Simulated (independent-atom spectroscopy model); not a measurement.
**Characterising Ga2PbSe4 on paper**

Aim: from the formula and density of Ga2PbSe4, work out its attenuation of X-rays, its fluorescence spectrum, its thin-foil X-ray spectrum and its X-ray refractive index.

Method: independent atoms, textbook formulas over atomic cross sections; no chemical shifts or fine structure; level and line energies, yields and scattering factors come from tables; computed with independent-atom spectroscopy model, version 2.

### 1 What is given

| Item | Value |
| --- | --- |
| formula | Ga2PbSe4 |
| density | 5.921 g/cm³ (from a DFT-relaxed cell) |
| molar mass | 662.53 g/mol |
| atoms per volume | 37.7 per nm³ |

```
element  atoms (%)  mass (%)
     Ga       28.6      21.0
     Pb       14.3      31.3
     Se       57.1      47.7
```

### 2 Attenuation of hard X-rays

Model: mass attenuation by the mixture rule over the Elam, Ravel and Sieber tables (photoabsorption, coherent and incoherent scattering); narrow-beam half-value layer.

Settings:

```json
{
  "elements": ["Ga", "Pb", "Se"],
  "counts": [2, 1, 4],
  "density": 5.921,
  "photon_energy": [2.82, 10, 15, 32.8, 122.1, 150, 200, 300, 356, 462.0]
}
```

Units: density in g/cm³, photon_energy in keV.

### 3 X-ray fluorescence of a thick sample

Model: primary fluorescence of a thick sample under monochromatic X-rays (Sherman equation, cascade cross sections of xraylib); no secondary enhancement or detector response; lines over 1 keV and 0.3 percent, close pairs merged; depth is the 1/e depth of the way in and out.

Settings:

```json
{
  "elements": ["Ga", "Pb", "Se"],
  "counts": [2, 1, 4],
  "density": 5.921,
  "photon_energy": 15.0,
  "incidence_angle": 45,
  "take_off_angle": 45
}
```

Units: density in g/cm³, photon_energy in keV, incidence_angle in degrees, take_off_angle in degrees.

### 4 X-ray lines from a thin foil

Model: thin-foil X-ray emission: photons = atoms x relativistic binary-encounter-Bethe cross section (averaged denominator) with Coster-Kronig feeding x tabulated yield and branching; no absorption or detector response; main K, L (from Ca) and M (from Gd) lines over 0.5 percent, close pairs merged.

Settings:

```json
{
  "elements": ["Ga", "Pb", "Se"],
  "counts": [2, 1, 4],
  "density": 5.921,
  "beam_energy": 80.0,
  "range_end": 40
}
```

Units: density in g/cm³, beam_energy in keV, range_end in keV.

### 5 Optical constants in the X-ray range

Model: refractive index n = 1 - delta + i beta from Henke atomic scattering factors, independent atoms (rough under about 100 eV); 1/e length of the intensity, critical angle sqrt(2 delta) where beta is under 0.3 delta.

Settings:

```json
{
  "elements": ["Ga", "Pb", "Se"],
  "counts": [2, 1, 4],
  "density": 5.921,
  "photon_energy": [77.2, 91.84, 123.0, 277.0, 1253.6, 2984.3, 5414.7, 9280.0, 22162.9]
}
```

Units: density in g/cm³, photon_energy in eV.

Before running it: what results should come out? Wanted: strongest fluorescence line; depth of that line; strongest thin-foil line.

The runs gave:

```
                               quantity                 value
half-value layer at 2.820 and 462.0 keV  7.73e-04 and 10.1 mm
            strongest fluorescence line   Se Kα1+2, 11.21 keV
                     depth of that line               6.41 μm
               strongest thin-foil line   Se Lα1+2, 1.379 keV
                       δ, β at 22163 eV    2.12e-06, 1.15e-07
                 1/e length at 22163 eV               38.7 μm
                   critical angle there                0.118°
```

Absorption leads at 300.0 keV and Compton scattering from 356.0 keV on. μ/ρ rises across an edge between 10 and 15 keV. The strongest feature of the fluorescence is Se Kα1+2 at 11.21 keV. With 57 % of the atoms, Se carries 63 % of the listed signal. Se Kβ1+3 and Pb Lβ2+15 lie only 130 eV apart and may overlap. The strongest feature of the thin-foil spectrum is Se Lα1+2 at 1.379 keV. With 57 % of the atoms, Se carries 52 % of the listed signal. Se Kβ1+3 and Pb Lβ1 lie only 120 eV apart and may overlap, as may others. The 1/e length at 22163 eV is 930 times that at 77.20 eV. Independent atoms give no chemical shifts, near-edge structure or detector effects.
